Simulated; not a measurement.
**An interface of ZnS on Si**

This session takes Si and sets out to find the bulk's equilibrium cell, relax bulk ZnS, strain ZnS to the base's plane, then build the interface, and read its line-up and energy.

Method: DFT PBE, scalar-relativistic, plane waves, PAW.

2 further runs of the same task are left out: 2 that didn't finish.

### Step 1. The starting structure

Symmetry: Fd-3m, No. 227, cubic system. Conventional cell: a = 5.444 Å, b = 5.444 Å, c = 5.444 Å, α = 90.00°, β = 90.00°, γ = 90.00°. Si (site symmetry -43m) has 4 Si at 2.36 Å as nearest neighbours.

Structure file:

```xyz
2
Lattice="0.0000 2.7219 2.7219 2.7219 0.0000 2.7219 2.7219 2.7219 0.0000" Properties=species:S:1:pos:R:3 pbc="T T T"
Si    4.0828    4.0828    4.0828
Si    2.7219    2.7219    2.7219
```

The structure comes from the Materials Project (structure only).

### Step 2. Quick check of gap, pressure and forces

The input, input.yaml:

```yaml
crystal:
  lattice:
    - [0.0, 2.72185119, 2.72185119]
    - [2.72185119, 0.0, 2.72185119]
    - [2.72185119, 2.72185119, 0.0]
  atoms:
    - { symbol: Si, position: [0.75, 0.75, 0.75] }
    - { symbol: Si, position: [0.5, 0.5, 0.5] }
basis:
  ecutwfc: 420
kpoints:
  mp_grid: { grid: [6, 6, 6] }
hamiltonian:
  xc: pbe
scf:
  occupations: { method: gaussian, width: 0.1 }
output:
  forces: true
  stress: true
  eigenvalues: true
```

Launch:

```bash
> dft run input.yaml --threads 4 --pin off --max-ram 8192MiB --backend cpu --events-out ev --progress --plain --runs-dir out
```

The program printed, cut to the lines that bear on the results:

```text
Warning: RAYON_NUM_THREADS=4 ignored (pool sized by the plan → 4); use --threads N
[...]
Pseudopotentials: kind: paw
Pseudopotential: Si, paw, valence charge 4, recommended cutoff 420 eV (normal), Si.paw
Functional definition: PBE
[...]
Crystal: 2 atoms, lattice volume = 40.330 Å³
Basis set: ecut = 420 eV, 749 PW (Γ), exchange–correlation on 54×54×54 points (8 copies of the dense FFT grid, shifted against one another)
Bands: 8, of which v1, the nominal top of the filled ones, is band 4 counted from 1 (3 counted from 0)
Symmetry: 48 space group operations
Space group: Fd-3m (ITA 227), of the structure as read, at distance tolerance 3.4e-5 Å
k-points: 16 of 216
[...]
SCF iter   6: F=-1271.594045 eV  HF=-1271.594045 eV  |F-HF|=9.09e-13  |Δ(HF+E_count)|=  8.16e-10  Δρ=7.72e-8  dr2=1.34e-12  ethr=3.87e-12  ⟨swp⟩=1.0  Hψ=384  notcnv=0
[...]
SCF converged after 6 iterations
Free energy (F): -1271.594045 eV
[...]
E sigma→0 (E₀):  -1271.594045 eV
Fermi energy:    6.515569 eV
[...]
--- Forces (eV/Å), atoms counted from 1 ---
  atom   1  Si     0.00000000    -0.00000000     0.00000000
  atom   2  Si     0.00000000    -0.00000000    -0.00000000
[...]
--- Stress (GPa, compression-positive) ---
        1.405458      -0.000000      -0.000000
       -0.000000       1.405458       0.000000
        0.000000      -0.000000       1.405458
  P = ⅓ Tr σ = 1.4055 GPa (14.055 kbar)
--- Band table (eV; the first three rows and the last of 16) ---
  k-point 0: bands = ["-5.7515", "6.1624", "6.1624", "6.1624", "8.7170", "8.7170", "8.7170", "9.4446"]
[...]
```

It took 0.5 s on 4 threads of Intel Xeon Platinum 8259CL at 2.50GHz (Skylake/Cascade Lake), shared host; peak memory 0.32 GiB.

The probe gives pressure 1.4 GPa, largest force 0.00 eV/Å, gap on this mesh 0.72 eV. The gap decides the next run's mesh: 8×8×8 points and a smearing of 0.02 eV.

### Step 3. Full relaxation

Edit input.yaml of step 2 so:

```diff
@@ -11,3 +11,3 @@
 kpoints:
-  mp_grid: { grid: [6, 6, 6] }
+  mp_grid: { grid: [8, 8, 8] }
 hamiltonian:
@@ -15,3 +15,3 @@
 scf:
-  occupations: { method: gaussian, width: 0.1 }
+  occupations: { method: gaussian, width: 0.02 }
 output:
@@ -20 +20,10 @@
   eigenvalues: true
+  write_density: true
+  write_potential: true
+  elf: true
+  volumetric_format: npy
+relax:
+  adjacent_minimum: "off"
+  f_tol: 0.005
+  max_steps: 80
+  cell: { stress_tol: 0.05 }
```

Launch:

```bash
> dft run input.yaml --threads 4 --pin off --max-ram 8192MiB --backend cpu --events-out ev --progress --plain --runs-dir out
```

The program printed:

```text
Warning: RAYON_NUM_THREADS=4 ignored (pool sized by the plan → 4); use --threads N
Engine: dft, x86_64-unknown-linux-gnu
Pseudopotentials: kind: paw
Pseudopotential: Si, paw, valence charge 4, recommended cutoff 420 eV (normal), Si.paw
Functional definition: PBE
  parameter kappa = 0.804
  parameter beta = 0.06672455060314922
  exchange = pbe_x(kappa = kappa, mu = beta*pi^2/3)
  correlation = pbe_c(beta = beta)
Crystal: 2 atoms, lattice volume = 40.330 Å³
Basis set: ecut = 420 eV, 749 PW (Γ), exchange–correlation on 54×54×54 points (8 copies of the dense FFT grid, shifted against one another)
Bands: 8, of which v1, the nominal top of the filled ones, is band 4 counted from 1 (3 counted from 0)
Symmetry: 48 space group operations
Space group: Fd-3m (ITA 227), of the structure as read, at distance tolerance 3.4e-5 Å
k-points: 29 of 512
Non-local potential: Si, projectors of the file, l = 0: 2, l = 1: 2, l = 2: 2
PAW form: soft (Blöchl's): semilocal exchange-correlation on the pseudo side does not see the compensation charge
PAW one-centre angular grid: Si, 110 points (default); XC on 64 Gauss nodes
Initial density: superposition of atomic densities (neutral atoms: chi_scale 0, normalization atom), corrected by the library's trained network
Initial wavefunctions: pseudopotential atomic-orbital guess
Functional: x = pbe(κ = 0.804, μ = 0.2195149727645171), c = pbe(β = 0.06672455060314922)
SCF iter   1: F=—  HF=-1271.613621 eV  |F-HF|=—  |Δ(HF+E_count)|=         —  Δρ=1.14e-3  dr2=2.88e-4  ethr=1.77e-3  ⟨swp⟩=6.2  Hψ=2108  notcnv=0
preconditioner: auto → none  [insulator: Δε(μ)=0.625 eV  Ē_g=9.448 eV  σ=0.020 eV  W_gap=1.00  n_scr=8 (ndim 8)  ℏωp=16.5 eV  f_vac=0.000  D(μ)=0.00/eV (n_scr^D=0)  ε∞_Penn≈4.1]
SCF iter   2: F=—  HF=-1271.613993 eV  |F-HF|=—  |Δ(HF+E_count)|=   3.71e-4  Δρ=4.77e-4  dr2=4.71e-5  ethr=3.60e-6  ⟨swp⟩=2.1  Hψ=603  notcnv=0
SCF iter   3: F=—  HF=-1271.614035 eV  |F-HF|=—  |Δ(HF+E_count)|=   4.24e-5  Δρ=9.18e-5  dr2=2.16e-6  ethr=5.89e-7  ⟨swp⟩=2.1  Hψ=349  notcnv=0
SCF iter   4: F=—  HF=-1271.614036 eV  |F-HF|=—  |Δ(HF+E_count)|=   1.30e-6  Δρ=1.99e-5  dr2=1.20e-7  ethr=2.70e-8  ⟨swp⟩=2.0  Hψ=348  notcnv=0
iter 5 did not close the SCF: its close was put off for the readings that it lacked (scf_convergence_deferred on its scf_iter line)
SCF iter   5: F=-1271.614036 eV  HF=-1271.614036 eV  |F-HF|=8.12e-10  |Δ(HF+E_count)|=   2.68e-8  Δρ=2.52e-6  dr2=1.16e-9  ethr=1.50e-9  ⟨swp⟩=2.0  Hψ=348  notcnv=0
SCF iter   6: F=-1271.614036 eV  HF=-1271.614036 eV  |F-HF|=3.41e-12  |Δ(HF+E_count)|=  7.71e-10  Δρ=3.09e-7  dr2=2.42e-11  ethr=1.45e-11  ⟨swp⟩=4.2  Hψ=1064  notcnv=0
SCF 1 converged in 6 iterations: F = -1271.614036 eV  dr2 = 2.42e-11
relax step   1: F+E_penalty+E_count = -1271.61403627 eV  Δ(F+E_penalty+E_count) = +0.000e0 eV  max|allowed force component| = 9.252e-18 eV/Å  Δτ_max = 0.0000 Å  P = +1.343 GPa  Ω = 40.330 Å³  (6 SCF iters, dr2 threshold 1.00e-7 eV, accepted)
Crystal: 2 atoms, lattice volume = 40.778 Å³
Basis set: ecut = 420 eV, 821 PW (Γ), exchange–correlation on 54×54×54 points (8 copies of the dense FFT grid, shifted against one another)
Initial density: handed on by an earlier stage of this run
Initial wavefunctions: those handed on with the density
iter 1 solved again at ethr=2.76e-6 eV; its pass at ethr=3.10e-3 eV (dr2=2.21e-4 eV) is discarded
SCF iter   1: F=—  HF=-1271.616352 eV  |F-HF|=—  |Δ(HF+E_count)|=         —  Δρ=6.30e-4  dr2=2.28e-4  ethr=2.76e-6  ⟨swp⟩=2.7  Hψ=2163  notcnv=0
preconditioner: auto → none  [insulator: Δε(μ)=0.638 eV  Ē_g=9.393 eV  σ=0.020 eV  W_gap=1.00  n_scr=8 (ndim 8)  ℏωp=16.4 eV  f_vac=0.000  D(μ)=0.00/eV (n_scr^D=0)  ε∞_Penn≈4.1]
SCF iter   2: F=—  HF=-1271.616293 eV  |F-HF|=—  |Δ(HF+E_count)|=   5.92e-5  Δρ=2.52e-4  dr2=3.25e-5  ethr=2.76e-6  ⟨swp⟩=1.3  Hψ=254  notcnv=0
SCF iter   3: F=—  HF=-1271.616284 eV  |F-HF|=—  |Δ(HF+E_count)|=   8.89e-6  Δρ=2.76e-5  dr2=2.29e-7  ethr=4.06e-7  ⟨swp⟩=2.1  Hψ=348  notcnv=0
SCF iter   4: F=-1271.616284 eV  HF=-1271.616284 eV  |F-HF|=5.56e-9  |Δ(HF+E_count)|=   2.34e-7  Δρ=2.83e-6  dr2=2.47e-9  ethr=2.50e-9  ⟨swp⟩=9.0  Hψ=1681  notcnv=0
SCF 2 converged in 4 iterations: F = -1271.616284 eV  dr2 = 2.47e-9
relax step   2: F+E_penalty+E_count = -1271.61628412 eV  Δ(F+E_penalty+E_count) = -2.248e-3 eV  max|allowed force component| = 4.857e-17 eV/Å  Δτ_max = 0.0000 Å  P = +0.318 GPa  Ω = 40.778 Å³  energy of the carried Pulay correction = -6.220e-5 eV  (4 SCF iters, dr2 threshold 2.00e-7 eV, accepted)
Crystal: 2 atoms, lattice volume = 40.919 Å³
iter 1 solved again at ethr=2.67e-7 eV; its pass at ethr=3.10e-3 eV (dr2=2.14e-5 eV) is discarded
SCF iter   1: F=—  HF=-1271.616418 eV  |F-HF|=—  |Δ(HF+E_count)|=         —  Δρ=1.95e-4  dr2=2.21e-5  ethr=2.67e-7  ⟨swp⟩=2.2  Hψ=2114  notcnv=0
preconditioner: auto → none  [insulator: Δε(μ)=0.647 eV  Ē_g=9.377 eV  σ=0.020 eV  W_gap=1.00  n_scr=8 (ndim 8)  ℏωp=16.4 eV  f_vac=0.000  D(μ)=0.00/eV (n_scr^D=0)  ε∞_Penn≈4.1]
SCF iter   2: F=—  HF=-1271.616408 eV  |F-HF|=—  |Δ(HF+E_count)|=   9.73e-6  Δρ=7.88e-5  dr2=3.20e-6  ethr=2.67e-7  ⟨swp⟩=1.3  Hψ=254  notcnv=0
SCF iter   3: F=-1271.616408 eV  HF=-1271.616408 eV  |F-HF|=2.12e-8  |Δ(HF+E_count)|=   5.00e-7  Δρ=8.73e-6  dr2=2.27e-8  ethr=2.50e-9  ⟨swp⟩=6.4  Hψ=1359  notcnv=0
SCF 3 converged in 3 iterations: F = -1271.616408 eV  dr2 = 2.27e-8
relax step   3: F+E_penalty+E_count = -1271.61640766 eV  Δ(F+E_penalty+E_count) = -1.235e-4 eV  max|allowed force component| = 6.014e-17 eV/Å  Δτ_max = 0.0000 Å  P = +0.007 GPa  Ω = 40.919 Å³  energy of the carried Pulay correction = -8.164e-5 eV  (3 SCF iters, dr2 threshold 2.00e-7 eV, accepted)
Initial wavefunctions: pseudopotential atomic-orbital guess (no wavefunctions were taken with the density)
iter 1 solved again at ethr=1.03e-7 eV; its pass at ethr=3.10e-3 eV (dr2=8.23e-6 eV) is discarded
SCF iter   1: F=—  HF=-1271.616503 eV  |F-HF|=—  |Δ(HF+E_count)|=         —  Δρ=1.30e-5  dr2=2.64e-8  ethr=1.03e-7  ⟨swp⟩=3.0  Hψ=2827  notcnv=0
preconditioner: auto → none  [insulator: Δε(μ)=0.649 eV  Ē_g=9.378 eV  σ=0.020 eV  W_gap=1.00  n_scr=8 (ndim 8)  ℏωp=16.4 eV  f_vac=0.000  D(μ)=0.00/eV (n_scr^D=0)  ε∞_Penn≈4.1]
SCF iter   2: F=—  HF=-1271.616497 eV  |F-HF|=—  |Δ(HF+E_count)|=   6.02e-6  Δρ=6.67e-6  dr2=7.32e-9  ethr=3.30e-10  ⟨swp⟩=2.5  Hψ=353  notcnv=0
SCF iter   3: F=—  HF=-1271.616497 eV  |F-HF|=—  |Δ(HF+E_count)|=   4.26e-8  Δρ=4.48e-7  dr2=5.10e-11  ethr=9.16e-11  ⟨swp⟩=2.0  Hψ=347  notcnv=0
SCF iter   4: F=-1271.616497 eV  HF=-1271.616497 eV  |F-HF|=9.09e-12  |Δ(HF+E_count)|=  3.52e-11  Δρ=1.51e-7  dr2=3.60e-12  ethr=1.00e-12  ⟨swp⟩=5.9  Hψ=918  notcnv=0
SCF 4 converged in 4 iterations: F = -1271.616497 eV  dr2 = 3.60e-12
relax step   4: F+E_penalty+E_count = -1271.61649663 eV  Δ(F+E_penalty+E_count) = -8.897e-5 eV  max|allowed force component| = 3.007e-17 eV/Å  Δτ_max = 0.0000 Å  P = +0.012 GPa  Ω = 40.919 Å³  stress off target by 1.15e-2 GPa  SCF on the basis re-selected at this cell (its energy is not comparable with the rows above)  (4 SCF iters)
basis re-selected at this cell: Δ(F+E_penalty+E_count) = -8.897e-5 eV, ΔP = +0.004 GPa vs the last step (what re-selecting the basis moved, of the pressure what is left beyond the Pulay correction that the steps carried, after the strain that the cell walked since its last selection, with what the two solves' SCF thresholds leave and, on support functions, any second-order correction that the steps lacked; it is no measure of the basis error at this ecutwfc). This SCF's stress stands 1.15e-2 GPa from its target on what of the cell is left free (relax.cell.stress_tol is 5.00e-2 GPa) and its largest allowed force component is 3.01e-17 eV/Å (relax.f_tol is 5.00e-3 eV/Å): within both
SCF converged after 4 iterations
Free energy (F): -1271.616497 eV
Harris-Foulkes:  -1271.616497 eV  (|F-HF|=9.09e-12)
Internal energy: -1271.616497 eV  (E = F + TS)
E sigma→0 (E₀):  -1271.616497 eV
Fermi energy:    6.329239 eV
--- Per-component energies (eV) ---
  E_band       = 8.031160
  E_kinetic    = 80.156527
  E_local      = -56.161366  (includes V_loc(G=0)·N_el)
  E_nonlocal   = 51.743674
  E_hartree    = 15.187325
  E_xc         = -110.122673
  E_vxc        = -93.154806  (∫ρ·V_xc dr)
  E_paw        = -1025.533991  (= ΣΔE_a)
  E_vpaw       = -4.927528  (= ΣTr[D̂ρ^β])
  E_aug_tail   = 0.000013  (compensation charges beyond the density's cutoff)
  E_ewald      = -226.886004
  E_smearing   = -0.000000  (= −TS)
  E_closure    = 0.000000  (closes the sum)
  Σ components = -1271.616497   (vs F -1271.616497, Δ=0.00e0)
--- Forces (eV/Å), atoms counted from 1 ---
  atom   1  Si     0.00000000     0.00000000     0.00000000
  atom   2  Si    -0.00000000     0.00000000    -0.00000000
  max |Σ_I F_I| component: 1.85e-17 eV/Å
--- Stress (GPa, compression-positive) ---
        0.011542      -0.000000      -0.000000
       -0.000000       0.011542      -0.000000
       -0.000000       0.000000       0.011542
  P = ⅓ Tr σ = 0.0115 GPa (0.115 kbar)
--- Band table (eV; the first three rows and the last of 29) ---
  k-point 0: bands = ["-5.8086", "6.0052", "6.0052", "6.0052", "8.5564", "8.5564", "8.5564", "9.1216"]
  k-point 1: bands = ["-5.6083", "4.4126", "5.7223", "5.7223", "8.4404", "8.9720", "8.9720", "10.5251"]
  k-point 2: bands = ["-5.0242", "2.1175", "5.2593", "5.2593", "7.9566", "9.4903", "9.4903", "12.7442"]
  k-point 28: bands = ["-1.5884", "-1.5884", "2.2449", "2.2449", "10.2743", "10.2743", "10.9285", "10.9285"]
--- Relaxed structure (3 steps of the walk, 3 accepted, 1 SCFs on fresh bases) ---
  F+E_penalty+E_count = -1271.61649663 eV   max|allowed force component| = 3.007e-17 eV/Å   (the final SCF, on the basis selected at the relaxed cell)
  cell:  # Å, volume = 40.9189 Å³
    - [-1.681472770855545e-33, 2.735046877138093, 2.735046877138093]
    - [2.735046877138093, 2.5476860164477963e-35, 2.735046877138093]
    - [2.735046877138093, 2.735046877138093, 8.916901057567282e-34]
  atoms:
    - { symbol: Si, position: [0.7499999999999999, 0.7499999999999999, 0.7499999999999999] }
    - { symbol: Si, position: [0.5, 0.5, 0.5] }
```

Wall time 2.2 s (4 threads of Intel Xeon Platinum 8259CL at 2.50GHz (Skylake/Cascade Lake), shared host); peak memory 0.36 GiB.

The steps of the relaxation:

```
step  E - E(step 1) (eV/cell)  largest force component (eV/Å)  pressure (GPa)  volume (Å³)
   1                   0.0000                          0.0000            1.34        40.33
   2                  -0.0022                          0.0000            0.32        40.78
   3                  -0.0024                          0.0000            0.01        40.92
   4                  -0.0025                          0.0000            0.01        40.92
```

Step 1 is the start. Step 4 repeats the geometry before it on a plane-wave basis chosen anew for that cell, so its energy need not be comparable with the rows above.

Lengths and angles in the start's conventional setting:

|  | before | after | change |
| --- | --- | --- | --- |
| a (Å) | 5.444 | 5.470 | +0.5 % |
| b (Å) | 5.444 | 5.470 | +0.5 % |
| c (Å) | 5.444 | 5.470 | +0.5 % |
| volume (Å³/atom) | 20.16 | 20.46 | +1.5 % |
| shortest distance (Å) | 2.357 | 2.369 | +0.5 % |
| space group (0.01 Å) | Fd-3m | Fd-3m | same |

Forces and stress were held to the start's 48 operations: a distortion of lower symmetry was not tested.

Axes a, b and c in the maps are those of this run's conventional cell (a, b, c = 5.470, 5.470, 5.470 Å).

Density in a lattice plane of the grid's cell (edges 5.47 and 5.47 Å, at 0.000 of the third edge), which holds Si.

Ten even steps from '0' (0.02 e/Å³) to '9' (0.39 e/Å³):
```
000012368974247986321000
000012358998789985321000
001122357899999875322110
122223345666666654332222
333333333333333333333333
666654332222122223345666
999875322110001122357899
789985321000000012358998
247986321000000012368974
025886321000000012368852
247986321000000012368974
789985321000000012358998
999875322110001122357899
666654332222122223345666
333333333333333333333333
122223345666666654332222
001122357899999875322110
000012358998789985321000
000012368974247986321000
000012368852025886321000
```
Columns run along the first of these edges and rows up along the second, over one cell in 24 and 20 even steps from the bottom left corner. Atoms in the plane (fractional): Si at (0.00, 0.50), Si at (0.50, 0.00).

ELF in the same plane.

Ten even steps from '0' (0.01) to '9' (0.79):
```
000013688753335788631000
000124689975457998642100
111234689998789998643211
333445678988788987654433
566666566666566666566666
788987654433333445678988
789998643211111234689998
457998642100000124689975
335788631000000013688753
643687531000000013578634
335788631000000013688753
457998642100000124689975
789998643211111234689998
788987654433333445678988
566666566666566666566666
333445678988788987654433
111234689998789998643211
000124689975457998642100
000013688753335788631000
000013578634643687531000
```
Columns run along the first of these edges and rows up along the second, over one cell in 24 and 20 even steps from the bottom left corner. Atoms in the plane (fractional): Si at (0.00, 0.50), Si at (0.50, 0.00).

Both are smooth fields of the valence electrons: close to the nuclei they are not physical.

The highest ELF values outside the cores: 0.95 on the Si–Si line, 1.0 Å from Si.

### Step 4. The second crystal, ZnS

Symmetry: F-43m, No. 216, cubic system. Conventional cell: a = 5.387 Å, b = 5.387 Å, c = 5.387 Å, α = 90.00°, β = 90.00°, γ = 90.00°. Zn (site symmetry -43m) is surrounded by 4 S at 2.33 Å. S (site symmetry -43m) has 4 Zn at 2.33 Å as nearest neighbours.

### Step 5. Quick check of gap, pressure and forces (ZnS)

The input, input.yaml:

```yaml
crystal:
  lattice:
    - [0.0, 2.69368288, 2.69368288]
    - [2.69368288, 0.0, 2.69368288]
    - [2.69368288, 2.69368288, 0.0]
  atoms:
    - { symbol: Zn, position: [0.0, 0.0, 0.0] }
    - { symbol: S, position: [0.75, 0.75, 0.75] }
basis:
  ecutwfc: 420
kpoints:
  mp_grid: { grid: [6, 6, 6] }
hamiltonian:
  xc: pbe
scf:
  occupations: { method: gaussian, width: 0.1 }
output:
  forces: true
  stress: true
  eigenvalues: true
```

Launch:

```bash
> dft run input.yaml --threads 4 --pin off --max-ram 8192MiB --backend cpu --events-out ev --progress --plain --runs-dir out
```

The program printed, cut to the lines that bear on the results:

```text
[...]
SCF converged after 6 iterations
Free energy (F): -4222.722582 eV
[...]
E sigma→0 (E₀):  -4222.722582 eV
Fermi energy:    6.987057 eV
[...]
--- Forces (eV/Å), atoms counted from 1 ---
  atom   1  Zn    -0.00000000    -0.00000000     0.00000000
  atom   2  S      0.00000000    -0.00000000     0.00000000
[...]
--- Stress (GPa, compression-positive) ---
        2.339057       0.000000      -0.000000
       -0.000000       2.339057       0.000000
       -0.000000       0.000000       2.339057
  P = ⅓ Tr σ = 2.3391 GPa (23.391 kbar)
--- Band table (eV; the first three rows and the last of 16) ---
  k-point 0: bands = ["-7.2978", "-0.4637", "-0.4637", "-0.4637", "0.0476", "0.0476", "5.9102", "5.9102", "5.9102", "8.0588", "12.2709", "12.2709", "12.2709"]
[...]
```

Wall time 0.75 s (4 threads of Intel Xeon Platinum 8259CL at 2.50GHz (Skylake/Cascade Lake), shared host); peak memory 0.36 GiB.

From the probe: pressure 2.3 GPa, largest force 0.00 eV/Å, gap on this mesh 2.15 eV. 

(Part 1 of 4 ends here.)
